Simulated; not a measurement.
# MoS2: a test of stability by relaxation

This session takes MoS2 and sets out to break the symmetry and see whether a relaxation comes back and disturb the structure and relax it again.

Computed with an electronic-structure code (DFT PBE+D3(BJ), scalar-relativistic, plane waves, PAW, unless a step's input says otherwise).

2 further runs of the same task are left out: 2 set aside as unsound or not needed.

## (1) The structure to begin with

Symmetry: R3m, No. 160, trigonal system. The conventional cell has a = 3.153 Å, b = 3.153 Å, c = 17.992 Å, α = 90.00°, β = 90.00°, γ = 120.00°. Around Mo (site symmetry 3m) lie 6 S at 2.40 Å. S (site symmetry 3m) has 3 Mo at 2.40 Å as nearest neighbours.

As a file:

```cif
data_structure
_symmetry_space_group_name_H-M 'R3m:H'
_symmetry_Int_Tables_number 160
_cell_length_a 3.1531
_cell_length_b 3.1531
_cell_length_c 17.9921
_cell_angle_alpha 90.000
_cell_angle_beta 90.000
_cell_angle_gamma 120.000
_cell_volume 154.91
loop_
_atom_site_label
_atom_site_type_symbol
_atom_site_symmetry_multiplicity
_atom_site_Wyckoff_symbol
_atom_site_fract_x
_atom_site_fract_y
_atom_site_fract_z
_atom_site_occupancy
Mo1 Mo 3 a 0.66667 0.33333 0.33332 1
S1 S 3 a 0.00000 0.00000 0.24646 1
S2 S 3 a 0.33333 0.66667 0.08693 1
```

It is the result of an earlier relaxation at this level (volume 17.21 Å³/atom; gap on the mesh: 0.79 eV).

## (2) The reference: the undisturbed cell on the scan's mesh

input.yaml reads:

```yaml
crystal:
  lattice:
    - [1.5765553979, 0.9102246834, 5.997373112]
    - [-1.5765553979, 0.9102246834, 5.997373112]
    - [0.0, -1.8204493668, 5.997373112]
  atoms:
    - { symbol: Mo, position: [1.72462e-05, 1.72462e-05, 1.72462e-05] }
    - { symbol: S, position: [0.7535426932, 0.7535426932, 0.7535426932] }
    - { symbol: S, position: [0.5797400605, 0.5797400605, 0.5797400605] }
basis:
  ecutwfc: 420
kpoints:
  mp_grid: { grid: [9, 9, 9] }
hamiltonian:
  xc: pbe
  dispersion: d3bj
scf:
  occupations: { method: gaussian, width: 0.05 }
output:
  forces: true
  stress: true
  eigenvalues: true
  write_density: true
  write_potential: true
  elf: true
  volumetric_format: npy
```

Command:

```
dft run input.yaml --threads 1 --pin off --max-ram 2560MiB --backend cpu --events-out ev --progress --plain --runs-dir out
```

The log of the run:

```text
Warning: RAYON_NUM_THREADS=1 ignored (pool sized by the plan → 1); use --threads N
basis.fft_grid_basis auto: the FFT boxes are laid along the combinations [[1, -1, 0], [0, 1, 0], [0, -1, 1]] of the cell's own vectors, 3.153, 6.268 and 3.153 Å long. The dense box has 24×45×24 points. Along the cell's own vectors, as sized, it would have 45×45×45, 3.52 times as many. Of the 6 symmetry operations that the crystal satisfies within crystal.symmetry.tolerance (time reversal apart; of a slab, those that keep its plane) the dense box along the cell's own vectors carries 6, and the one as laid loses 4 of those. basis.fft_grid_basis: typed keeps the cell's own vectors: state it where this run's energies or levels are differenced outside the engine with another run's, or held beside a run that keeps those vectors. Those combinations have planes normal to reciprocal vector 3, as the cell's own vectors have. Each planar average written beside output.write_density, output.write_potential has a row for each plane of the box: 24. The volumetric files lie along those combinations, not along the cell's own vectors: a cube or XSF file states them, and fields.json those of NumPy files.
Engine: dft, x86_64-unknown-linux-gnu
Pseudopotentials: kind: paw
Pseudopotential: Mo, paw, valence charge 14, recommended cutoff 420 eV (normal), Mo.paw
Pseudopotential: S, paw, valence charge 6, recommended cutoff 420 eV (normal), S.paw
Functional definition: PBE
  parameter kappa = 0.804
  parameter beta = 0.06672455060314922
  exchange = pbe_x(kappa = kappa, mu = beta*pi^2/3)
  correlation = pbe_c(beta = beta)
Crystal: 3 atoms, lattice volume = 51.638 Å³
Basis set: ecut = 420 eV, 999 PW (Γ), FFT grids on a1−a2, a2, −a2+a3, exchange–correlation on 48×90×48 points (8 copies of the dense FFT grid, shifted against one another)
Bands: 17, of which v1, the nominal top of the filled ones, is band 13 counted from 1 (12 counted from 0)
Symmetry: 6 space group operations
Space group: R3m (ITA 160), of the structure as read, at distance tolerance 3.7e-5 Å
k-points: 85 of 729 (time reversal used)
Non-local potential: Mo, projectors of the file, l = 0: 3, l = 1: 2, l = 2: 2, l = 3: 1
Non-local potential: S, projectors of the file, l = 0: 2, l = 1: 2, l = 2: 2
PAW form: soft (Blöchl's): semilocal exchange-correlation on the pseudo side does not see the compensation charge
PAW one-centre angular grid: Mo, 590 points (default); XC on 64 Gauss nodes
PAW one-centre angular grid: S, 110 points (default); XC on 64 Gauss nodes
Initial density: superposition of atomic densities (neutral atoms: chi_scale 0, normalization atom), corrected by the library's trained network
Initial wavefunctions: pseudopotential atomic-orbital guess
Functional: x = pbe(κ = 0.804, μ = 0.2195149727645171), c = pbe(β = 0.06672455060314922)
SCF iter   1: F=—  HF=-6764.044080 eV  |F-HF|=—  |Δ(HF+E_count)|=         —  Δρ=5.64e-3  dr2=5.11e-3  ethr=1.77e-3  ⟨swp⟩=5.9  Hψ=7922  notcnv=0
preconditioner: auto → none  [insulator: Δε(μ)=0.893 eV  Ē_g=8.207 eV  σ=0.050 eV  W_gap=1.00  n_scr=16 (ndim 8)  ℏωp=21.9 eV  f_vac=0.008  D(μ)=0.00/eV (n_scr^D=0)  ε∞_Penn≈8.1]
SCF iter   2: F=—  HF=-6764.048310 eV  |F-HF|=—  |Δ(HF+E_count)|=   4.23e-3  Δρ=2.93e-3  dr2=1.04e-3  ethr=1.96e-5  ⟨swp⟩=2.3  Hψ=2957  notcnv=0
SCF iter   3: F=—  HF=-6764.050362 eV  |F-HF|=—  |Δ(HF+E_count)|=   2.05e-3  Δρ=7.88e-4  dr2=4.98e-4  ethr=4.02e-6  ⟨swp⟩=2.0  Hψ=2173  notcnv=0
SCF iter   4: F=—  HF=-6764.050371 eV  |F-HF|=—  |Δ(HF+E_count)|=   9.18e-6  Δρ=8.19e-5  dr2=3.43e-6  ethr=1.92e-6  ⟨swp⟩=2.0  Hψ=2040  notcnv=0
SCF iter   5: F=—  HF=-6764.050375 eV  |F-HF|=—  |Δ(HF+E_count)|=   4.29e-6  Δρ=1.52e-5  dr2=5.87e-8  ethr=1.32e-8  ⟨swp⟩=2.1  Hψ=2225  notcnv=0
SCF iter   6: F=-6764.050376 eV  HF=-6764.050376 eV  |F-HF|=1.96e-10  |Δ(HF+E_count)|=   1.31e-7  Δρ=4.28e-6  dr2=1.05e-8  ethr=2.26e-10  ⟨swp⟩=6.5  Hψ=9620  notcnv=0
SCF 1 converged in 6 iterations: F = -6764.050376 eV  dr2 = 1.05e-8
SCF converged after 6 iterations
Free energy (F): -6764.050376 eV
Harris-Foulkes:  -6764.050376 eV  (|F-HF|=1.96e-10)
Internal energy: -6764.050376 eV  (E = F + TS)
E sigma→0 (E₀):  -6764.050376 eV
Fermi energy:    12.061224 eV
--- Per-component energies (eV) ---
  E_band       = -140.968515
  E_kinetic    = 657.245260
  E_local      = -1851.642540  (includes V_loc(G=0)·N_el)
  E_nonlocal   = 199.300213
  E_hartree    = 706.650176
  E_xc         = -379.041057
  E_vxc        = -405.750317  (∫ρ·V_xc dr)
  E_paw        = -4401.597209  (= ΣΔE_a)
  E_vpaw       = -153.425554  (= ΣTr[D̂ρ^β])
  E_aug_tail   = 0.000040  (compensation charges beyond the density's cutoff)
  E_ewald      = -1693.644471
  E_disp       = -1.320787  (pairwise vdW)
  E_smearing   = -0.000000  (= −TS)
  E_closure    = -0.000000  (closes the sum)
  Σ components = -6764.050376   (vs F -6764.050376, Δ=0.00e0)
--- Forces (eV/Å), atoms counted from 1 ---
  atom   1  Mo     0.00000000    -0.00000000    -0.00000451
  atom   2  S     -0.00000000    -0.00000000     0.00057293
  atom   3  S      0.00000000     0.00000000    -0.00056902
  max |Σ_I F_I| component: 5.99e-7 eV/Å
--- Stress (GPa, compression-positive) ---
        0.003681       0.000000       0.000000
        0.000000       0.003681       0.000000
        0.000000       0.000000       0.001790
  P = ⅓ Tr σ = 0.0031 GPa (0.031 kbar)
--- Band table (eV; the first three rows and the last of 85) ---
  k-point 0: bands = ["-49.9880", "-24.1501", "-23.9066", "-23.9066", "-3.5825", "-1.7825", "4.4583", "8.2414", "8.2414", "9.3332", "9.3332", "10.2768", "10.5416", "13.5748", "13.5748", "13.9935", "13.9935"]
  k-point 1: bands = ["-49.9831", "-24.1403", "-23.9558", "-23.9177", "-3.3894", "-1.7256", "4.6835", "7.8437", "8.4399", "8.7405", "9.0403", "10.2498", "10.6609", "13.4046", "13.5572", "13.7732", "13.9039"]
  k-point 2: bands = ["-49.9705", "-24.1157", "-24.0788", "-23.9459", "-2.8597", "-1.5694", "5.1754", "7.0634", "7.7295", "8.4459", "8.9642", "10.0360", "10.1770", "12.7701", "13.4350", "14.0387", "14.4103"]
  k-point 84: bands = ["-49.9831", "-24.1405", "-23.9558", "-23.9177", "-3.0260", "-2.2906", "5.9223", "7.5197", "7.8133", "8.4104", "9.0906", "9.4603", "11.2254", "13.4854", "13.5879", "13.7074", "14.0461"]
```

Wall time 4.8 s (1 thread of Intel Xeon 6975P-C (Granite Rapids), shared host); peak memory 0.42 GiB.

Axes a, b and c in the maps are those of this run's conventional cell (a, b, c = 3.153, 3.153, 17.992 Å).

Density in a lattice plane of the grid's cell (edges 3.15 and 17.99 Å, at 0.000 of the third edge), which holds Mo and S.

Ten even steps from ' ' (0.00 e/Å³) to '@' (6.29 e/Å³):
```
..          
            
            
..          
  ..      ..
..          
      ..    
....      ..
....      ..
            
            
      ..    
      ..    
      ..    
      ..    
            
            
            
..          
@@##      ##
```
Columns run along the first of these edges and rows up along the second, over one cell in 6 and 20 even steps from the bottom left corner. Atoms in the plane (fractional): Mo at (0.00, 0.00), S at (0.00, 0.75), S at (0.00, 0.58).

ELF in the same plane.

Ten even steps from '0' (0.01) to '9' (0.94):
```
424642
127872
001310
994049
067176
662126
322323
276167
896069
410001
016861
027872
322222
222322
027872
004640
001210
137873
424642
272227
```
Columns run along the first of these edges and rows up along the second, over one cell in 6 and 20 even steps from the bottom left corner. Atoms in the plane (fractional): Mo at (0.00, 0.00), S at (0.00, 0.75), S at (0.00, 0.58).

Both are smooth fields of the valence electrons: close to the nuclei they are not physical.

Maxima of ELF outside the ion cores: 0.95 beside S, off the lines to its neighbours, 0.8 Å from S; 0.87 on the S–Mo line, 0.8 Å from S; 0.86 in the shell around S, 0.8 Å from S.

The reference gives a free energy of -6764.0504 eV, pressure 0.00 GPa, largest force 0.001 eV/Å and gap on the mesh 0.89 eV.

## (3) Variant: occupations.method fermi_dirac, occupations.width 0.2

Changes to input.yaml since step 2:

```diff
@@ -17,10 +17,6 @@
 scf:
-  occupations: { method: gaussian, width: 0.05 }
+  occupations: { method: fermi_dirac, width: 0.2 }
 output:
   forces: true
+  eigenvalues: true
   stress: true
-  eigenvalues: true
-  write_density: true
-  write_potential: true
-  elf: true
-  volumetric_format: npy
```

Command:

```
dft run input.yaml --threads 1 --pin off --max-ram 2560MiB --backend cpu --events-out ev --progress --plain --runs-dir out
```

The log of the run (excerpt; [...] marks lines left out):

```text
Warning: RAYON_NUM_THREADS=1 ignored (pool sized by the plan → 1); use --threads N
[...]
band count auto-derived: 18 (N_el = 26.0; filled up to band 13; 17 by the electrons, moments and atoms)
[...]
Pseudopotentials: kind: paw
Pseudopotential: Mo, paw, valence charge 14, recommended cutoff 420 eV (normal), Mo.paw
Pseudopotential: S, paw, valence charge 6, recommended cutoff 420 eV (normal), S.paw
Functional definition: PBE
[...]
  atom   3  S      0.00000000     0.00000000    -0.00143077
[...]
--- Stress (GPa, compression-positive) ---
        0.084655       0.000000       0.000000
        0.000000       0.084655       0.000000
        0.000000       0.000000      -0.089546
  P = ⅓ Tr σ = 0.0266 GPa (0.266 kbar)
--- Band table (eV; the first three rows and the last of 85) ---
  k-point 0: bands = ["-49.9863", "-24.1499", "-23.9042", "-23.9042", "-3.5830", "-1.7831", "4.4581", "8.2425", "8.2425", "9.3332", "9.3332", "10.2763", "10.5405", "13.5747", "13.5747", "13.9936", "13.9936", "17.1449"]
[...]
```

It took 3 s on 1 thread of Intel Xeon 6975P-C (Granite Rapids), shared host; peak memory 0.41 GiB.

| run | ending | energy change | pressure (GPa) | gap (eV) | force (eV/Å) | cycles | time |
| --- | --- | --- | --- | --- | --- | --- | --- |
| step 2 | converged | 0 | 0.0 | 0.89 | 0.00 | 6 | 4.8 s |
| variant | converged | +1.9 meV/atom (σ→0) | 0.0 | 0.89 | 0.00 | 6 | 3 s |

Changing the smearing moves the energy by +1.9 meV/atom (σ→0 values).

## (4) Breaking the symmetry

All atoms moved at random, sigma 0.15 Å a component. Displacements in the unstrained cell, with the mean shift removed:

| atom | ux (Å) | uy (Å) | uz (Å) |
| --- | --- | --- | --- |
| Mo1 | -0.132 | -0.007 | -0.152 |
| S2 | 0.165 | -0.102 | -0.105 |
| S3 | -0.033 | 0.109 | 0.257 |

## (5) Single point of the disturbed structure

input.yaml reads:

```yaml
crystal:
  lattice:
    - [1.5765553979, 0.9102246834, 5.997373112]
    - [-1.5765553979, 0.9102246834, 5.997373112]
    - [0.0, -1.8204493668, 5.997373112]
  atoms:
    - { symbol: Mo, position: [-0.0513886969, 0.0320324365, -0.0058890718] }
    - { symbol: S, position: [0.7813146724, 0.6766860516, 0.7850603037] }
    - { symbol: S, position: [0.6033740244, 0.6245815118, 0.5541287681] }
basis:
  ecutwfc: 420
kpoints:
  mp_grid: { grid: [9, 9, 9] }
hamiltonian:
  xc: pbe
  dispersion: d3bj
scf:
  occupations: { method: gaussian, width: 0.05 }
output:
  forces: true
  stress: true
  eigenvalues: true
```

Command:

```
dft run input.yaml --threads 1 --pin off --max-ram 2560MiB --backend cpu --events-out ev --progress --plain --runs-dir out
```

The log of the run (excerpt; [...] marks lines left out):

```text
Warning: RAYON_NUM_THREADS=1 ignored (pool sized by the plan → 1); use --threads N
[...]
Pseudopotentials: kind: paw
Pseudopotential: Mo, paw, valence charge 14, recommended cutoff 420 eV (normal), Mo.paw
Pseudopotential: S, paw, valence charge 6, recommended cutoff 420 eV (normal), S.paw
Functional definition: PBE
[...]
Crystal: 3 atoms, lattice volume = 51.638 Å³
[...]
  atom   3  S     -1.82641949    -3.09196292    -9.17614191
[...]
--- Stress (GPa, compression-positive) ---
       20.443890      -7.945457      -6.841071
       -7.945457      35.478653      15.449465
       -6.841072      15.449465      39.591091
  P = ⅓ Tr σ = 31.8379 GPa (318.379 kbar)
--- Band table (eV; the first three rows and the last of 365) ---
  k-point 0: bands = ["-49.9484", "-24.2924", "-24.0851", "-23.9241", "-4.2077", "-1.8482", "3.9748", "6.1878", "6.4159", "8.0468", "9.7122", "9.9315", "12.0127", "12.3205", "13.6339", "14.9433", "15.4725"]
[...]
```

Wall time 13 s (1 thread of Intel Xeon 6975P-C (Granite Rapids), shared host); peak memory 0.63 GiB.

## (6) Variant: n_extra_bands 16

Changes to input.yaml since step 5:

```diff
@@ -18,5 +18,6 @@
   occupations: { method: gaussian, width: 0.05 }
+  n_extra_bands: 16
 output:
   forces: true
+  eigenvalues: true
   stress: true
-  eigenvalues: true
```

Command:

```
dft run input.yaml --threads 1 --pin off --max-ram 2560MiB --backend cpu --events-out ev --progress --plain --runs-dir out
```

The log of the run (excerpt; [...] marks lines left out):

```text
Warning: RAYON_NUM_THREADS=1 ignored (pool sized by the plan → 1); use --threads N
[...]
scf.n_extra_bands = 16 over 13 filled bands (N_el = 26.0): the run solves 29 bands
[...]
Pseudopotentials: kind: paw
Pseudopotential: Mo, paw, valence charge 14, recommended cutoff 420 eV (normal), Mo.paw
Pseudopotential: S, paw, valence charge 6, recommended cutoff 420 eV (normal), S.paw
Functional definition: PBE
[...]
Crystal: 3 atoms, lattice volume = 51.638 Å³
[...]
Fermi energy:    11.967405 eV
[...]
--- Forces (eV/Å), atoms counted from 1 ---
  atom   1  Mo     4.51059136     2.15748168     7.19822494
  atom   2  S     -2.68418279     0.93448674     1.97784918
  atom   3  S     -1.82641966    -3.09195968    -9.17613357
[...]
--- Stress (GPa, compression-positive) ---
       20.443861      -7.945473      -6.841087
       -7.945473      35.478602      15.449468
       -6.841088      15.449468      39.591095
  P = ⅓ Tr σ = 31.8379 GPa (318.379 kbar)
--- Band table (eV; the first three rows and the last of 365) ---
[...]
```

Run time: 20 s. Hardware: 1 thread of Intel Xeon 6975P-C (Granite Rapids), shared host; peak memory 0.79 GiB.

| run | ending | energy change | pressure (GPa) | gap (eV) | force (eV/Å) | cycles | time |
| --- | --- | --- | --- | --- | --- | --- | --- |
| step 5 | converged | 0 | 31.8 | 0.00 | 9.85 | 7 | 13 s |
| variant | converged | 0.0 meV/atom | 31.8 | 0.00 | 9.85 | 7 | 20 s |

Energy and cycle count are those of the reference, so the change (band count) left the result and the number of cycles as they were. Cost: 20 s against 13 s.

(Part 1 of 4 ends here.)
